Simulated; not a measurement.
# CH₂Ge (singlet): correlated methods under varied settings at a displaced geometry (v1)

What do other methods and options give for CH₂Ge (singlet) at this geometry, and how long do they take?

Computed with an electronic-structure code, Gaussian basis. Level: the settings change from run to run.

15 further runs of the same task are left out: 5 that didn't finish, 10 set aside as unsound or not needed.

## 1. The geometry

The geometry is a PBE0/def2-TZVP stationary point (not a proven minimum) with its atoms shifted at random (size 0.040 Å). No spin-orbit coupling is included. The filled d shell of Ge may be among the frozen orbitals whatever the setting's name suggests; the logs give the count.

4 atoms, charge 0, spin multiplicity 1.

Atoms are counted from 1 here; the program's logs count them from 0.

Bond lengths: Ge1–C2 1.843 Å, Ge1–H3 1.539 Å, Ge1–H4 1.534 Å. Angles: C2–Ge1–H3 120.2°, C2–Ge1–H4 120.6°, H3–Ge1–H4 119.2°.

As a file:

```mol
CH2Ge
  3D, bonds by distance, orders not assigned

  4  3  0  0  0  0  0  0  0  0999 V2000
    0.0002    0.0020    0.2373 Ge  0  0
   -0.0006   -0.0142   -1.6053 C   0  0
    0.0473    1.3382    0.9997 H   0  0
   -0.0554   -1.3107    1.0295 H   0  0
  1  2  8  0
  1  3  8  0
  1  4  8  0
M  END
```

## 2. CCSD(T) on RHF/def2-SVPD

Input file in.yaml:

```yaml
crystal:
  periodic: [false, false, false]
  atoms:
    - {symbol: Ge, position_ang: [0.000215, 0.001964, 0.237271]}
    - {symbol: C, position_ang: [-0.000619, -0.014179, -1.605285]}
    - {symbol: H, position_ang: [0.047345, 1.338185, 0.999657]}
    - {symbol: H, position_ang: [-0.055432, -1.310737, 1.029459]}
basis:
  gaussian: {orbitals: def2-SVPD}
magnetization: {spin_polarized: false}
correlation: {method: ccsd_t, electrons: valence}
accuracy: high
```

Launch:

```sh
$ dft run in.yaml --threads 1 --pin off --events-out ev --progress --plain --max-ram 2393MiB
```

Log, shortened:

```text
Functional definition: HF
  name "HF"
  cite "Fock, Z. Phys. 61, 126 (1930) doi:10.1007/BF01340294"
  parent pbe
[...]
1441 factors; integrals over basis functions are off by at most 4.4e-9 eV
[...]
mean field -57521.67773298 eV, -2113.8826670935 hartree, gradient 1.8e-8 eV, S^2 0.000000; 1 other end points of the search recorded, 0 dependent functions left out; unrestricted orbitals would lower it
determinant -57521.67773298 eV, -2113.8826670935 hartree, with singles and doubles -57531.75974137 eV, -2114.2531740680 hartree
determinant -57519.04651667 eV, -2113.7859716776 hartree, with singles and doubles -57528.63806953 eV, -2114.1384547437 hartree
10 core orbitals not correlated: weight in the atoms' cores, before any rotation towards them, 1.000 or more for the frozen orbitals, at most 0.000 for the correlated occupied ones
reference -57521.67773298 eV, -2113.8826670935 hartree; 10, 10 occupied and 54, 54 virtual orbitals, 1441 factors
second order -9.31571512 eV of doubles, -0.00000000 eV of singles
cycle   1  -10.03825550 eV  change   -1.8e-1 eV  update   2.3e-2
[...]
cycle  27  -10.05532986 eV  change   9.2e-10 eV  update   1.6e-9
perturbative correction -0.43277601 eV, -0.0159042251 hartree
Total energy: -57532.16583885 eV, -2114.2680978752 hartree
```

Wall time 9.5 s (1 thread of Intel Xeon Platinum 8488C, shared host); peak memory 0.32 GiB.

From the report: correlation -10.4881 eV; T1 0.020; largest double amplitude 0.15.

## 3. MP2 on RHF/cc-pVDZ

Edit in.yaml of step 2 so:

```diff
@@ -8,5 +8,6 @@
 basis:
-  gaussian: {orbitals: def2-SVPD}
+  gaussian: {orbitals: cc-pVDZ}
 magnetization: {spin_polarized: false}
-correlation: {method: ccsd_t, electrons: valence}
-accuracy: high
+correlation: {method: mp2, electrons: outside_noble_gas}
+scf: {lower_state_search: off}
+output: {forces: true}
```

Same command.

Log, shortened:

```text
Functional definition: HF
  name "HF"
  cite "Fock, Z. Phys. 61, 126 (1930) doi:10.1007/BF01340294"
  parent pbe
[...]
546 factors; integrals over basis functions are off by at most 1.1e-3 eV
[...]
mean field -57528.92013456 eV, -2114.1488204426 hartree, gradient 1.8e-6 eV, S^2 0.000000; 0 other end points of the search recorded, 0 dependent functions left out; unrestricted orbitals would lower it
15 core orbitals not correlated: weight in the atoms' cores, before any rotation towards them, 0.999 or more for the frozen orbitals, at most 0.001 for the correlated occupied ones
reference -57528.92013456 eV, -2114.1488204426 hartree; 5, 5 occupied and 31, 31 virtual orbitals, 546 factors
second order -5.34553496 eV of doubles, -0.00000000 eV of singles
[...]
Total energy: -57534.26566952 eV, -2114.3452652291 hartree
Atom 0 at     0.000215     0.001964     0.237271 Å, force    -0.003363     0.078674     0.635066 eV/Å
Atom 1 at    -0.000619    -0.014179    -1.605285 Å, force     0.001694    -0.006436    -0.688920 eV/Å
Atom 2 at     0.047345     1.338185     0.999657 Å, force    -0.004687    -0.181540     0.007406 eV/Å
Atom 3 at    -0.055432    -1.310737     1.029459 Å, force     0.006355     0.109303     0.046448 eV/Å
Dipole moment:    -0.000158     0.002622     0.526188 e Å
Checks for a lower state left out: starts, cluster_reference, orbital_swaps, neighbouring_geometries, increment
```

It took 0.99 s on 1 thread of Intel Xeon Platinum 8488C, shared host.

## 4. CCSDT on RHF/cc-pVDZ

Edit in.yaml of step 3 so:

```diff
@@ -10,4 +10,2 @@
 magnetization: {spin_polarized: false}
-correlation: {method: mp2, electrons: outside_noble_gas}
-scf: {lower_state_search: off}
-output: {forces: true}
+correlation: {method: ccsdt, electrons: outside_noble_gas}
```

Launched as before.

Log, shortened:

```text
Functional definition: HF
  name "HF"
  cite "Fock, Z. Phys. 61, 126 (1930) doi:10.1007/BF01340294"
  parent pbe
[...]
993 factors; integrals over basis functions are off by at most 2.2e-7 eV
[...]
mean field -57528.92029298 eV, -2114.1488262642 hartree, gradient 9.1e-6 eV, S^2 0.000000; 1 other end points of the search recorded, 0 dependent functions left out; unrestricted orbitals would lower it
determinant -57528.92029298 eV, -2114.1488262642 hartree, with singles and doubles -57535.36566210 eV, -2114.3856892107 hartree
determinant -57526.15220675 eV, -2114.0471009717 hartree, with singles and doubles -57532.12895775 eV, -2114.2667425198 hartree
15 core orbitals not correlated: weight in the atoms' cores, before any rotation towards them, 0.999 or more for the frozen orbitals, at most 0.001 for the correlated occupied ones
reference -57528.92029298 eV, -2114.1488262642 hartree; 5, 5 occupied and 31, 31 virtual orbitals, 993 factors
second order -5.34558249 eV of doubles, -0.00000000 eV of singles
cycle   1  -5.99210155 eV  change   -6.5e-1 eV  update   1.0e-1
[...]
cycle  21  -6.76611438 eV  change   -5.0e-7 eV  update   1.2e-6
Total energy: -57535.68640736 eV, -2114.3974763814 hartree
```

Wall time 5.5 s (1 thread of Intel Xeon Platinum 8488C, shared host).

From the report: correlation -6.7661 eV; T1 0.026; largest double amplitude 0.20.

## 5. BCCD on UHF/STO-3G

Edit in.yaml of step 4 so:

```diff
@@ -8,4 +8,5 @@
 basis:
-  gaussian: {orbitals: cc-pVDZ}
-magnetization: {spin_polarized: false}
-correlation: {method: ccsdt, electrons: outside_noble_gas}
+  gaussian: {orbitals: STO-3G}
+magnetization: {spin_polarized: true, initial_magnetization: 0}
+correlation: {method: bccd, electrons: all}
+accuracy: high
```

Launched as before.

Log, shortened:

```text
Functional definition: HF
  name "HF"
  cite "Fock, Z. Phys. 61, 126 (1930) doi:10.1007/BF01340294"
  parent pbe
[...]
356 factors; integrals over basis functions are off by at most 5.9e-9 eV
[...]
mean field -56874.55405336 eV, -2090.1013105035 hartree, gradient 2.0e-8 eV, S^2 1.229622; 21 other end points of the search recorded, 0 dependent functions left out
determinant -56874.55405336 eV, -2090.1013105035 hartree, with singles and doubles -56877.48875329 eV, -2090.2091587369 hartree
determinant -56874.55356763 eV, -2090.1012926535 hartree, with singles and doubles -56877.48891074 eV, -2090.2091645229 hartree
determinant -56874.16212384 eV, -2090.0869073595 hartree, with singles and doubles -56876.43961696 eV, -2090.1706036880 hartree
determinant -56874.15652148 eV, -2090.0867014764 hartree, with singles and doubles -56876.43303045 eV, -2090.1703616379 hartree
[...]
determinant -56873.07411366 eV, -2090.0469237226 hartree, with singles and doubles -56876.75359580 eV, -2090.1821421975 hartree
determinant -56872.50880195 eV, -2090.0261489007 hartree, with singles and doubles -56876.84398115 eV, -2090.1854637976 hartree
determinant -56871.55578988 eV, -2089.9911263532 hartree, with singles and doubles -56873.03750753 eV, -2090.0455784724 hartree
determinant -56874.55405336 eV, -2090.1013105035 hartree, with singles and doubles -56877.61818290 eV, -2090.2139151871 hartree
determinant -56874.55356763 eV, -2090.1012926535 hartree, with singles and doubles -56877.61827811 eV, -2090.2139186860 hartree
reference -56874.55405336 eV, -2090.1013105035 hartree; 20, 20 occupied and 5, 5 virtual orbitals, 356 factors
second order -1.47313086 eV of doubles, -0.00000000 eV of singles
cycle   1  -3.42016056 eV  change   -3.6e-1 eV  update   1.2e-1
[...]
cycle 104  -3.06323610 eV  change   4.2e-10 eV  update  7.8e-10
Total energy: -56877.61728946 eV, -2090.2138823538 hartree
```

Run time: 15 s. Hardware: 1 thread of Intel Xeon Platinum 8488C, shared host.

From the report: ⟨S²⟩ of the determinant 1.230 (pure singlet: 0.00); correlation -3.0632 eV; largest double amplitude 0.29. The determinant is far from a pure spin state, so its energy mixes those of several spin states (harmless only where they are near-degenerate, as at dissociation).

## 6. CCSDT(Q)/cc-pVDZ

Edit in.yaml of step 5 so:

```diff
@@ -8,5 +8,7 @@
 basis:
-  gaussian: {orbitals: STO-3G}
-magnetization: {spin_polarized: true, initial_magnetization: 0}
-correlation: {method: bccd, electrons: all}
+  gaussian: {orbitals: cc-pVDZ}
+magnetization: {spin_polarized: false}
+hamiltonian: {xc: {name: PBE0}}
+correlation: {method: ccsdt_q, electrons: outside_noble_gas, diis_vectors: 4}
 accuracy: high
+scf: {lower_state_search: off}
```

Launched as before.

Log, shortened:

```text
Functional definition: PBE0
  name "PBE0"
  cite "Adamo & Barone, J. Chem. Phys. 110, 6158 (1999) doi:10.1063/1.478522"
  cite "Perdew, Burke & Ernzerhof, Phys. Rev. Lett. 77, 3865 (1996) doi:10.1103/PhysRevLett.77.3865"
  parent pbe
[...]
1090 factors; integrals over basis functions are off by at most 4.4e-9 eV
[...]
mean field -57572.11632797 eV, -2115.7362512710 hartree, gradient 3.7e-8 eV, S^2 0.000000; 0 other end points of the search recorded, 0 dependent functions left out
15 core orbitals not correlated: weight in the atoms' cores, before any rotation towards them, 0.999 or more for the frozen orbitals, at most 0.001 for the correlated occupied ones
reference -57528.42091201 eV, -2114.1304743521 hartree; 5, 5 occupied and 31, 31 virtual orbitals, 1090 factors
second order -5.80166968 eV of doubles, -0.25472908 eV of singles
cycle   1  -6.32121237 eV  change   -2.7e-1 eV  update   1.1e-1
[...]
cycle  40  -7.10491173 eV  change    1.1e-9 eV  update  8.9e-10
perturbative correction -0.03103373 eV, -0.0011404687 hartree
Total energy: -57535.55685747 eV, -2114.3927155109 hartree
Checks for a lower state left out: stability, starts, cluster_reference, orbital_swaps, neighbouring_geometries, increment
```

It took 14 s on 1 thread of Intel Xeon Platinum 8488C, shared host; peak memory 0.39 GiB.

From the report: correlation -7.1359 eV; T1 0.014; largest double amplitude 0.20. The orbitals are Kohn-Sham ones, so correlation energy and T1 don't compare with those on Hartree-Fock orbitals.

## 7. All runs side by side

Where basis and cores are those of an earlier RCCSDT(Q)/cc-pVDZ run (-57535.7132 eV), and the state is the same kind, the miss against it is given.

```tsv
level	correlated	functions	energy (eV)	from RCCSDT(Q) (meV)	time
CCSD(T) on RHF/def2-SVPD	valence	74	-57532.1658		9.5 s
MP2 on RHF/cc-pVDZ	outside noble gas	51	-57534.2657	1447.5	0.99 s
CCSDT on RHF/cc-pVDZ	outside noble gas	51	-57535.6864	26.8	5.5 s
BCCD on UHF/STO-3G	all	25	-56877.6173		15 s
CCSDT(Q)/cc-pVDZ (on PBE0 orbitals)	outside noble gas	51	-57535.5569	156.3	14 s
```

## 8. Outcome

| quantity | value |
| --- | --- |
| runs | 5 |
| quickest | MP2 on RHF/cc-pVDZ, 0.99 s |
| slowest | BCCD on UHF/STO-3G, 15 s |

Total energies in different bases, with other cores or another treatment of relativity can't be set against each other. BCCD on UHF/STO-3G took 15 times as long as MP2 on RHF/cc-pVDZ; the jobs differ in more than the method. Among the correlated runs with a miss given, it spans +27 to +1448 meV. Cores frozen from Kohn-Sham orbitals shift the total energy.
